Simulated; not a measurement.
# C₂H₁₂CuNSSi₂: a spread of methods and bases

Aim: run C₂H₁₂CuNSSi₂ under a spread of inputs, and see what each costs and gives.

Method: the settings change from run to run; program: unnamed code, Gaussian basis.

## Step 1: The relaxed structure

An earlier PBE0-D4 in a triple-zeta def2 set relaxation fixed the geometry.

SMILES `C[S+](C)[Cu-][N]([SiH3])[SiH3]`, 19 atoms, charge 0, spin multiplicity 1.

Atoms are counted from 1 here; the program's logs count them from 0.

Bond lengths: C1–S2 1.801 Å, C1–H8 1.091 Å, C1–H9 1.089 Å, C1–H10 1.089 Å, S2–C3 1.800 Å, S2–Cu4 2.165 Å, C3–H11 1.089 Å, C3–H12 1.091 Å, C3–H13 1.089 Å, Cu4–N5 1.844 Å, N5–Si6 1.703 Å, N5–Si7 1.701 Å, Si6–H14 1.498 Å, Si6–H15 1.494 Å, Si6–H16 1.496 Å, Si7–H17 1.495 Å, Si7–H18 1.498 Å, Si7–H19 1.498 Å. Angles: S2–C1–H8 109.2°, S2–C1–H9 107.1°, S2–C1–H10 111.0°, H8–C1–H9 109.4°, H8–C1–H10 110.6°, H9–C1–H10 109.5°, C1–S2–C3 100.4°, C1–S2–Cu4 105.5°, C3–S2–Cu4 105.8°, S2–C3–H11 107.1°, S2–C3–H12 109.2°, S2–C3–H13 111.0°, H11–C3–H12 109.4°, H11–C3–H13 109.5°, H12–C3–H13 110.6°, S2–Cu4–N5 177.5°, Cu4–N5–Si6 119.0°, Cu4–N5–Si7 114.6° and more.

## Step 2: CAM-B3LYP/def2-TZVP

Set apart from the defaults: multiplicity 3, restricted open-shell orbitals, D3(BJ) dispersion.

in.yaml

```yaml
crystal:
  periodic: [false, false, false]
  atoms:
    - {symbol: C, position_ang: [-2.037244, -1.160526, 1.937228]}
    - {symbol: S, position_ang: [-1.174322, -1.850169, 0.515096]}
    - {symbol: C, position_ang: [0.169638, -2.718461, 1.340682]}
    - {symbol: Cu, position_ang: [-0.259415, -0.159749, -0.481992]}
    - {symbol: N, position_ang: [0.517518, 1.319726, -1.260823]}
    - {symbol: Si, position_ang: [0.422768, 1.508073, -2.950615]}
    - {symbol: Si, position_ang: [1.421951, 2.288407, -0.194086]}
    - {symbol: H, position_ang: [-2.427161, -1.974460, 2.549363]}
    - {symbol: H, position_ang: [-2.866554, -0.568520, 1.552177]}
    - {symbol: H, position_ang: [-1.377104, -0.522404, 2.523122]}
    - {symbol: H, position_ang: [0.800602, -3.145997, 0.562499]}
    - {symbol: H, position_ang: [-0.244026, -3.520852, 1.952510]}
    - {symbol: H, position_ang: [0.758938, -2.036132, 1.951700]}
    - {symbol: H, position_ang: [1.515033, 0.815228, -3.705316]}
    - {symbol: H, position_ang: [-0.856521, 0.950233, -3.484927]}
    - {symbol: H, position_ang: [0.490326, 2.948922, -3.346287]}
    - {symbol: H, position_ang: [1.313559, 3.744598, -0.515124]}
    - {symbol: H, position_ang: [2.886853, 1.976386, -0.159583]}
    - {symbol: H, position_ang: [0.945170, 2.105695, 1.214385]}
basis:
  gaussian: {orbitals: def2-TZVP}
magnetization: {spin_polarized: false, initial_magnetization: 2}
hamiltonian: {xc: {name: CAM-B3LYP}, dispersion: d3bj}
output: {forces: true}
```

Run with:

```sh
$ dft run in.yaml --threads 2 --pin off --events-out ev --progress --plain --max-ram 32768MiB --backend cpu
```

Log, shortened:

```text
Functional definition: CAM-B3LYP
  name "CAM-B3LYP"
  cite "Yanai, Tew & Handy, Chem. Phys. Lett. 393, 51 (2004) doi:10.1016/j.cplett.2004.06.011"
  cite "Iikura, Tsuneda, Yanai & Hirao, J. Chem. Phys. 115, 3540 (2001) doi:10.1063/1.1383587"
  cite "Becke, Phys. Rev. A 38, 3098 (1988) doi:10.1103/PhysRevA.38.3098"
  cite "Lee, Yang & Parr, Phys. Rev. B 37, 785 (1988) doi:10.1103/PhysRevB.37.785"
  cite "Vosko, Wilk & Nusair, Can. J. Phys. 58, 1200 (1980) doi:10.1139/p80-159"
[...]
  # Exact exchange under (alpha + beta erf(omega r))/r, Becke's under what is left of 1/r.
[...]
2378 factors; their error is unknown
624 factors; integrals over basis functions are off by at most 1.9e-5 eV
[...]
mean field -74992.51369861 eV, -2755.9240466724 hartree, gradient 7.4e-7 eV, S^2 2.000000; 8 other end points of the search recorded, 0 dependent functions left out
[...]
reference -74992.51389394 eV, -2755.9240538505 hartree; 53, 51 occupied and 268, 270 virtual orbitals, 2378 factors
Total energy: -74993.00454038 eV, -2755.9420847748 hartree
Atom 0 at    -2.037244    -1.160526     1.937228 Å, force    -0.127405    -0.073955     0.108047 eV/Å
Atom 1 at    -1.174322    -1.850169     0.515096 Å, force    -0.963699    -1.652277     0.927977 eV/Å
Atom 2 at     0.169638    -2.718461     1.340682 Å, force     0.018970    -0.121028     0.017695 eV/Å
Atom 3 at    -0.259415    -0.159749    -0.481992 Å, force     0.462206     0.624630    -0.415708 eV/Å
Atom 4 at     0.517518     1.319726    -1.260823 Å, force     0.140350    -0.243816    -0.086577 eV/Å
Atom 5 at     0.422768     1.508073    -2.950615 Å, force    -0.332919     0.438261    -2.174880 eV/Å
Atom 6 at     1.421951     2.288407    -0.194086 Å, force     1.004454     1.412958     1.596458 eV/Å
Atom 7 at    -2.427161    -1.974460     2.549363 Å, force     0.041400     0.101700    -0.060156 eV/Å
Atom 8 at    -2.866554    -0.568520     1.552177 Å, force     0.025306     0.002612     0.016573 eV/Å
Atom 9 at    -1.377104    -0.522404     2.523122 Å, force     0.008785     0.003135    -0.031481 eV/Å
Atom 10 at     0.800602    -3.145997     0.562499 Å, force     0.004184     0.034170     0.020766 eV/Å
Atom 11 at    -0.244026    -3.520852     1.952510 Å, force     0.021068     0.095094    -0.074100 eV/Å
Atom 12 at     0.758938    -2.036132     1.951700 Å, force    -0.000352     0.030798    -0.032365 eV/Å
Atom 13 at     1.515033     0.815228    -3.705316 Å, force    -0.078967     0.037142     0.439075 eV/Å
Atom 14 at    -0.856521     0.950233    -3.484927 Å, force     0.201872     0.060379     0.270059 eV/Å
Atom 15 at     0.490326     2.948922    -3.346287 Å, force    -0.009504    -0.238133     0.165773 eV/Å
Atom 16 at     1.313559     3.744598    -0.515124 Å, force    -0.080678    -0.301347    -0.079355 eV/Å
Atom 17 at     2.886853     1.976386    -0.159583 Å, force    -0.333572    -0.156532    -0.258412 eV/Å
Atom 18 at     0.945170     2.105695     1.214385 Å, force    -0.001499    -0.053789    -0.349389 eV/Å
Dipole moment:    -0.207671    -0.496682     0.644532 e Å
```

Run time: 7.3 min. Hardware: 2 threads, shared host; peak memory 3.5 GiB.

Largest force 2.357 eV/Å, dipole 4.03 D.

## Step 3: wB97/def2-mTZVP

Set apart from the defaults: atoms shaken by 0.03 Å, the search for lower states set to light.

in.yaml

```yaml
crystal:
  periodic: [false, false, false]
  atoms:
    - {symbol: C, position_ang: [-2.013019, -1.192201, 1.896810]}
    - {symbol: S, position_ang: [-1.208519, -1.825374, 0.433317]}
    - {symbol: C, position_ang: [0.194776, -2.714431, 1.377849]}
    - {symbol: Cu, position_ang: [-0.306984, -0.174964, -0.426913]}
    - {symbol: N, position_ang: [0.471939, 1.315895, -1.268667]}
    - {symbol: Si, position_ang: [0.368448, 1.517380, -2.927765]}
    - {symbol: Si, position_ang: [1.458810, 2.242500, -0.202110]}
    - {symbol: H, position_ang: [-2.401499, -1.972632, 2.517783]}
    - {symbol: H, position_ang: [-2.888623, -0.607185, 1.606202]}
    - {symbol: H, position_ang: [-1.364843, -0.510204, 2.465553]}
    - {symbol: H, position_ang: [0.847190, -3.177946, 0.539675]}
    - {symbol: H, position_ang: [-0.176373, -3.488487, 1.925711]}
    - {symbol: H, position_ang: [0.853704, -2.055978, 1.944712]}
    - {symbol: H, position_ang: [1.478373, 0.802018, -3.673276]}
    - {symbol: H, position_ang: [-0.868195, 0.971711, -3.491329]}
    - {symbol: H, position_ang: [0.485200, 2.942903, -3.368596]}
    - {symbol: H, position_ang: [1.296280, 3.730824, -0.485806]}
    - {symbol: H, position_ang: [2.882989, 2.009028, -0.148787]}
    - {symbol: H, position_ang: [0.966491, 2.101197, 1.234831]}
basis:
  gaussian: {orbitals: def2-mTZVP}
hamiltonian: {xc: {name: wB97}}
scf: {lower_state_search: light}
```

The command is unchanged.

Log, shortened:

```text
Functional definition: wB97
  name "wB97"
  cite "Chai & Head-Gordon, J. Chem. Phys. 128, 084106 (2008) doi:10.1063/1.2834918"
  cite "Becke, J. Chem. Phys. 107, 8554 (1997) doi:10.1063/1.475007"
[...]
  # The coefficients of nought are those of the uniform gas.
[...]
      + integral(e_c_pw_opposite_spin*poly(b97_u_opposite, 1, cos1, cos2, cos3, cos4))
2067 factors; their error is unknown
700 factors; integrals over basis functions are off by at most 6.4e-6 eV
[...]
mean field -74996.39438165 eV, -2756.0666591437 hartree, gradient 3.6e-5 eV, S^2 0.000000; 0 other end points of the search recorded, 0 dependent functions left out
reference -74996.39436416 eV, -2756.0666585011 hartree; 52, 52 occupied and 140, 140 virtual orbitals, 2067 factors
Total energy: -74996.39436416 eV, -2756.0666585011 hartree
```

Run time: 18 s. Hardware: 2 threads, shared host.

## Step 4: r2SCAN0/def2-mTZVPP

Options: charge -1, multiplicity 2, atoms shaken by 0.08 Å, high accuracy.

in.yaml

```yaml
crystal:
  periodic: [false, false, false]
  atoms:
    - {symbol: C, position_ang: [-2.115911, -1.108150, 2.064912]}
    - {symbol: S, position_ang: [-1.125195, -1.868265, 0.362821]}
    - {symbol: C, position_ang: [0.305448, -2.836318, 1.295296]}
    - {symbol: Cu, position_ang: [-0.284643, -0.089724, -0.656135]}
    - {symbol: N, position_ang: [0.636672, 1.428418, -1.193497]}
    - {symbol: Si, position_ang: [0.404420, 1.596958, -2.885817]}
    - {symbol: Si, position_ang: [1.396255, 2.387824, -0.153760]}
    - {symbol: H, position_ang: [-2.437185, -1.814113, 2.560101]}
    - {symbol: H, position_ang: [-2.915282, -0.708998, 1.649261]}
    - {symbol: H, position_ang: [-1.324789, -0.650314, 2.494169]}
    - {symbol: H, position_ang: [0.764718, -3.011018, 0.682108]}
    - {symbol: H, position_ang: [-0.196747, -3.464674, 1.931493]}
    - {symbol: H, position_ang: [0.693038, -2.165037, 1.834156]}
    - {symbol: H, position_ang: [1.589939, 0.962135, -3.698174]}
    - {symbol: H, position_ang: [-0.903059, 0.965357, -3.488628]}
    - {symbol: H, position_ang: [0.378340, 3.002803, -3.297804]}
    - {symbol: H, position_ang: [1.511081, 3.722251, -0.530464]}
    - {symbol: H, position_ang: [2.847396, 2.030929, -0.046088]}
    - {symbol: H, position_ang: [1.031326, 2.097080, 1.169308]}
basis:
  gaussian: {orbitals: def2-mTZVPP}
total_charge: -1
magnetization: {spin_polarized: true, initial_magnetization: 1}
hamiltonian: {xc: {name: r2SCAN0}}
accuracy: high
output: {forces: true}
```

Launched as before.

Log, shortened:

```text
Functional definition: r2SCAN0
  name "r2SCAN0"
  cite "Bursch, Neugebauer, Ehlert & Grimme, J. Chem. Phys. 156, 134105 (2022) doi:10.1063/5.0086040"
  cite "Furness, Kaplan, Ning, Perdew & Sun, J. Phys. Chem. Lett. 11, 8208 (2020) doi:10.1021/acs.jpclett.0c02405"
  cite "Furness, Kaplan, Ning, Perdew & Sun, J. Phys. Chem. Lett. 11, 9248 (2020) doi:10.1021/acs.jpclett.0c03077"
  parent r2scan
[...]
5098 factors; integrals over basis functions are off by at most 1.5e-7 eV
[...]
mean field -74981.98849114 eV, -2755.5372524320 hartree, gradient 9.0e-8 eV, S^2 0.759656; 2 other end points of the search recorded, 0 dependent functions left out
[...]
reference -74981.98849625 eV, -2755.5372526199 hartree; 53, 52 occupied and 183, 184 virtual orbitals, 5098 factors
Total energy: -74981.98849625 eV, -2755.5372526199 hartree
[...]
Atom 9 at    -1.324789    -0.650314     2.494169 Å, force     1.840467     2.167736     1.143436 eV/Å
Atom 10 at     0.764718    -3.011018     0.682108 Å, force    15.597000    -7.415195   -20.432662 eV/Å
Atom 11 at    -0.196747    -3.464674     1.931493 Å, force    -0.794386    -2.212345     0.755092 eV/Å
Atom 12 at     0.693038    -2.165037     1.834156 Å, force     3.259969     5.273921     4.272143 eV/Å
Atom 13 at     1.589939     0.962135    -3.698174 Å, force    -0.937338     0.406843     0.435476 eV/Å
Atom 14 at    -0.903059     0.965357    -3.488628 Å, force     1.015870     0.449144     0.550767 eV/Å
Atom 15 at     0.378340     3.002803    -3.297804 Å, force    -0.041221     0.522986    -0.206639 eV/Å
Atom 16 at     1.511081     3.722251    -0.530464 Å, force    -0.277808     2.321604    -0.302240 eV/Å
Atom 17 at     2.847396     2.030929    -0.046088 Å, force     0.349886     0.064491    -0.010865 eV/Å
Atom 18 at     1.031326     2.097080     1.169308 Å, force    -0.837815     0.265159     1.825384 eV/Å
Dipole moment:     0.160305    -0.055132     0.017586 e Å
```

Wall time 2.9 min (2 threads, shared host); peak memory 3 GiB.

Largest force 26.753 eV/Å, ⟨S²⟩ 0.760.

## Step 5: SVWN5/pcseg-2

This run has unrestricted orbitals, atoms shaken by 0.08 Å.

in.yaml

```yaml
crystal:
  periodic: [false, false, false]
  atoms:
    - {symbol: C, position_ang: [-1.994372, -0.977890, 1.963863]}
    - {symbol: S, position_ang: [-1.016210, -1.911537, 0.547771]}
    - {symbol: C, position_ang: [0.058017, -2.646172, 1.393806]}
    - {symbol: Cu, position_ang: [-0.184015, -0.100936, -0.430464]}
    - {symbol: N, position_ang: [0.483641, 1.366115, -1.207391]}
    - {symbol: Si, position_ang: [0.366918, 1.488226, -2.992191]}
    - {symbol: Si, position_ang: [1.542030, 2.354365, -0.171140]}
    - {symbol: H, position_ang: [-2.519098, -2.038317, 2.507904]}
    - {symbol: H, position_ang: [-2.860474, -0.604765, 1.677135]}
    - {symbol: H, position_ang: [-1.451786, -0.569335, 2.488860]}
    - {symbol: H, position_ang: [0.671446, -3.009713, 0.426255]}
    - {symbol: H, position_ang: [-0.280165, -3.606778, 1.948314]}
    - {symbol: H, position_ang: [0.747861, -2.069906, 2.026455]}
    - {symbol: H, position_ang: [1.540269, 0.893411, -3.614778]}
    - {symbol: H, position_ang: [-1.027956, 1.035982, -3.376718]}
    - {symbol: H, position_ang: [0.498241, 3.061261, -3.346537]}
    - {symbol: H, position_ang: [1.468640, 3.856652, -0.438601]}
    - {symbol: H, position_ang: [2.813337, 1.967750, -0.058191]}
    - {symbol: H, position_ang: [1.023055, 2.220740, 1.209256]}
basis:
  gaussian: {orbitals: pcseg-2}
magnetization: {spin_polarized: true, initial_magnetization: 0}
hamiltonian: {xc: {name: SVWN5}}
output: {forces: true}
```

Run with:

```sh
$ dft run in.yaml --threads 2 --pin off --events-out ev --progress --plain --max-ram 32768MiB --backend cuda --devices 0, --max-vram 18GiB
```

Log, shortened:

```text
Functional definition: SVWN5
  name "SVWN5"
  cite "Dirac, Proc. Camb. Phil. Soc. 26, 376 (1930) doi:10.1017/S0305004100016108"
  cite "Slater, Phys. Rev. 81, 385 (1951) doi:10.1103/PhysRev.81.385"
  cite "Vosko, Wilk & Nusair, Can. J. Phys. 58, 1200 (1980) doi:10.1139/p80-159"
[...]
2309 factors; their error is unknown
[...]
mean field -74784.90384824 eV, -2748.2945253942 hartree, gradient 2.5e-5 eV, S^2 0.000000; 0 other end points of the search recorded, 0 dependent functions left out
[...]
reference -74784.90392372 eV, -2748.2945281683 hartree; 52, 52 occupied and 364, 364 virtual orbitals, 2309 factors
Total energy: -74784.90392372 eV, -2748.2945281683 hartree
Atom 0 at    -1.994372    -0.977890     1.963863 Å, force    -7.298712   -14.546653    -8.146649 eV/Å
Atom 1 at    -1.016210    -1.911537     0.547771 Å, force    -6.902401     6.551622    -2.859368 eV/Å
[...]
Atom 9 at    -1.451786    -0.569335     2.488860 Å, force    10.065331     7.795499     9.673494 eV/Å
Atom 10 at     0.671446    -3.009713     0.426255 Å, force    -0.295031     0.103888     2.187481 eV/Å
Atom 11 at    -0.280165    -3.606778     1.948314 Å, force     0.327008     1.232722    -0.635513 eV/Å
Atom 12 at     0.747861    -2.069906     2.026455 Å, force     0.064457     0.016240     0.019830 eV/Å
Atom 13 at     1.540269     0.893411    -3.614778 Å, force     0.320619    -0.610191    -0.663727 eV/Å
Atom 14 at    -1.027956     1.035982    -3.376718 Å, force     0.500587    -0.133521    -0.243584 eV/Å
Atom 15 at     0.498241     3.061261    -3.346537 Å, force    -0.197073    -1.354128     0.164719 eV/Å
Atom 16 at     1.468640     3.856652    -0.438601 Å, force     0.086948    -0.420623    -0.202058 eV/Å
Atom 17 at     2.813337     1.967750    -0.058191 Å, force     3.868836    -1.090880     0.024301 eV/Å
Atom 18 at     1.023055     2.220740     1.209256 Å, force    -0.161941    -0.038376     0.435434 eV/Å
Dipole moment:    -0.363075    -1.208206     0.815552 e Å
```

Wall time 10 s (1 × H100 (card shared with other runs) with 2 threads, shared host).

Largest force 18.200 eV/Å, dipole 7.22 D, ⟨S²⟩ 0.000.

## Step 6: B97/def2-TZVPD

in.yaml

```yaml
crystal:
  periodic: [false, false, false]
  atoms:
    - {symbol: C, position_ang: [-2.037244, -1.160526, 1.937228]}
    - {symbol: S, position_ang: [-1.174322, -1.850169, 0.515096]}
    - {symbol: C, position_ang: [0.169638, -2.718461, 1.340682]}
    - {symbol: Cu, position_ang: [-0.259415, -0.159749, -0.481992]}
    - {symbol: N, position_ang: [0.517518, 1.319726, -1.260823]}
    - {symbol: Si, position_ang: [0.422768, 1.508073, -2.950615]}
    - {symbol: Si, position_ang: [1.421951, 2.288407, -0.194086]}
    - {symbol: H, position_ang: [-2.427161, -1.974460, 2.549363]}
    - {symbol: H, position_ang: [-2.866554, -0.568520, 1.552177]}
    - {symbol: H, position_ang: [-1.377104, -0.522404, 2.523122]}
    - {symbol: H, position_ang: [0.800602, -3.145997, 0.562499]}
    - {symbol: H, position_ang: [-0.244026, -3.520852, 1.952510]}
    - {symbol: H, position_ang: [0.758938, -2.036132, 1.951700]}
    - {symbol: H, position_ang: [1.515033, 0.815228, -3.705316]}
    - {symbol: H, position_ang: [-0.856521, 0.950233, -3.484927]}
    - {symbol: H, position_ang: [0.490326, 2.948922, -3.346287]}
    - {symbol: H, position_ang: [1.313559, 3.744598, -0.515124]}
    - {symbol: H, position_ang: [2.886853, 1.976386, -0.159583]}
    - {symbol: H, position_ang: [0.945170, 2.105695, 1.214385]}
basis:
  gaussian: {orbitals: def2-TZVPD}
hamiltonian: {xc: {name: B97}}
output: {forces: true}
```

Same command.

Log, shortened:

```text
Functional definition: B97
  name "B97"
  cite "Becke, J. Chem. Phys. 107, 8554 (1997) doi:10.1063/1.475007"
[...]
      + integral(e_c_pw_opposite_spin*poly(b97_u_opposite, cos0, cos1, cos2))
2551 factors; their error is unknown
[...]
mean field -74988.60513708 eV, -2755.7804096854 hartree, gradient 2.0e-5 eV, S^2 0.000000; 0 other end points of the search recorded, 0 dependent functions left out
[...]
reference -74988.60518984 eV, -2755.7804116243 hartree; 52, 52 occupied and 347, 347 virtual orbitals, 2551 factors
Total energy: -74988.60518984 eV, -2755.7804116243 hartree
Atom 0 at    -2.037244    -1.160526     1.937228 Å, force    -0.191566     0.121488     0.259631 eV/Å
Atom 1 at    -1.174322    -1.850169     0.515096 Å, force    -0.179553    -0.113251    -0.367413 eV/Å
Atom 2 at     0.169638    -2.718461     1.340682 Å, force     0.253363    -0.192943     0.142102 eV/Å
[...]
Atom 9 at    -1.377104    -0.522404     2.523122 Å, force     0.014236     0.027847     0.042491 eV/Å
Atom 10 at     0.800602    -3.145997     0.562499 Å, force     0.034108    -0.028697    -0.023617 eV/Å
Atom 11 at    -0.244026    -3.520852     1.952510 Å, force    -0.006221    -0.041279     0.033556 eV/Å
Atom 12 at     0.758938    -2.036132     1.951700 Å, force     0.035783     0.013661     0.036294 eV/Å
Atom 13 at     1.515033     0.815228    -3.705316 Å, force    -0.007688     0.003748     0.002125 eV/Å
Atom 14 at    -0.856521     0.950233    -3.484927 Å, force     0.014655     0.009411    -0.004458 eV/Å
Atom 15 at     0.490326     2.948922    -3.346287 Å, force    -0.004033    -0.016486    -0.006090 eV/Å
Atom 16 at     1.313559     3.744598    -0.515124 Å, force     0.004988    -0.010311     0.010807 eV/Å
Atom 17 at     2.886853     1.976386    -0.159583 Å, force    -0.006121     0.003917    -0.001351 eV/Å
Atom 18 at     0.945170     2.105695     1.214385 Å, force     0.012892     0.014645    -0.008814 eV/Å
Dipole moment:    -0.579580    -1.220455     1.084280 e Å
```

It took 8.5 s on 1 × H100 (card shared with other runs) with 2 threads, shared host.

Largest force 0.424 eV/Å, dipole 8.32 D.

## Step 7: BLYP/cc-pVDZ

This run has charge +1, multiplicity 2, D3(BJ) with three-body dispersion.

in.yaml: that of step 6 with these lines changed.

```diff
@@ -23,4 +23,6 @@
 basis:
-  gaussian: {orbitals: def2-TZVPD}
-hamiltonian: {xc: {name: B97}}
+  gaussian: {orbitals: cc-pVDZ}
+total_charge: 1
+magnetization: {spin_polarized: true, initial_magnetization: 1}
+hamiltonian: {xc: {name: BLYP}, dispersion: d3bjatm}
 output: {forces: true}
```

Run with:

```sh
$ dft run in.yaml --threads 2 --pin off --events-out ev --progress --plain --max-ram 32768MiB --backend cpu
```

Log, shortened:

```text
Functional definition: BLYP
  name "BLYP"
  cite "Becke, Phys. Rev. A 38, 3098 (1988) doi:10.1103/PhysRevA.38.3098"
  cite "Lee, Yang & Parr, Phys. Rev. B 37, 785 (1988) doi:10.1103/PhysRevB.37.785"
[...]
2519 factors; their error is unknown
[...]
mean field -74986.43453200 eV, -2755.7006414201 hartree, gradient 2.1e-5 eV, S^2 0.753338; 6 other end points of the search recorded, 0 dependent functions left out
[...]
reference -74986.43504829 eV, -2755.7006603933 hartree; 52, 51 occupied and 147, 148 virtual orbitals, 2519 factors
Total energy: -74987.62184223 eV, -2755.7442742663 hartree
Atom 0 at    -2.037244    -1.160526     1.937228 Å, force    -0.244035     0.419900     0.318846 eV/Å
Atom 1 at    -1.174322    -1.850169     0.515096 Å, force    -0.662169    -0.710047    -0.736585 eV/Å
Atom 2 at     0.169638    -2.718461     1.340682 Å, force     0.548027    -0.174800     0.109909 eV/Å
[...]
Atom 9 at    -1.377104    -0.522404     2.523122 Å, force     0.329738     0.284800     0.339129 eV/Å
Atom 10 at     0.800602    -3.145997     0.562499 Å, force     0.319371    -0.271731    -0.377694 eV/Å
Atom 11 at    -0.244026    -3.520852     1.952510 Å, force    -0.277678    -0.359216     0.253702 eV/Å
Atom 12 at     0.758938    -2.036132     1.951700 Å, force     0.276371     0.322628     0.351921 eV/Å
Atom 13 at     1.515033     0.815228    -3.705316 Å, force     0.354995    -0.274151     0.211529 eV/Å
Atom 14 at    -0.856521     0.950233    -3.484927 Å, force    -0.151495    -0.199508     0.154896 eV/Å
Atom 15 at     0.490326     2.948922    -3.346287 Å, force     0.109191     0.180465     0.164557 eV/Å
Atom 16 at     1.313559     3.744598    -0.515124 Å, force    -0.085135     0.095780    -0.271650 eV/Å
Atom 17 at     2.886853     1.976386    -0.159583 Å, force     0.201695    -0.336489    -0.297057 eV/Å
Atom 18 at     0.945170     2.105695     1.214385 Å, force    -0.136884    -0.204520     0.039598 eV/Å
Dipole moment:    -0.014083    -0.337263     0.459255 e Å
```

Run time: 29 s. Hardware: 2 threads, shared host.

Largest force 3.214 eV/Å, ⟨S²⟩ 0.753.

(Continued in part 2 of 2.)

Hardware for the timed runs behind this: 2 threads (processor not recorded), plus one NVIDIA H100 GPU for 3 of the runs. Some GPUs were shared, and the program was a development build.
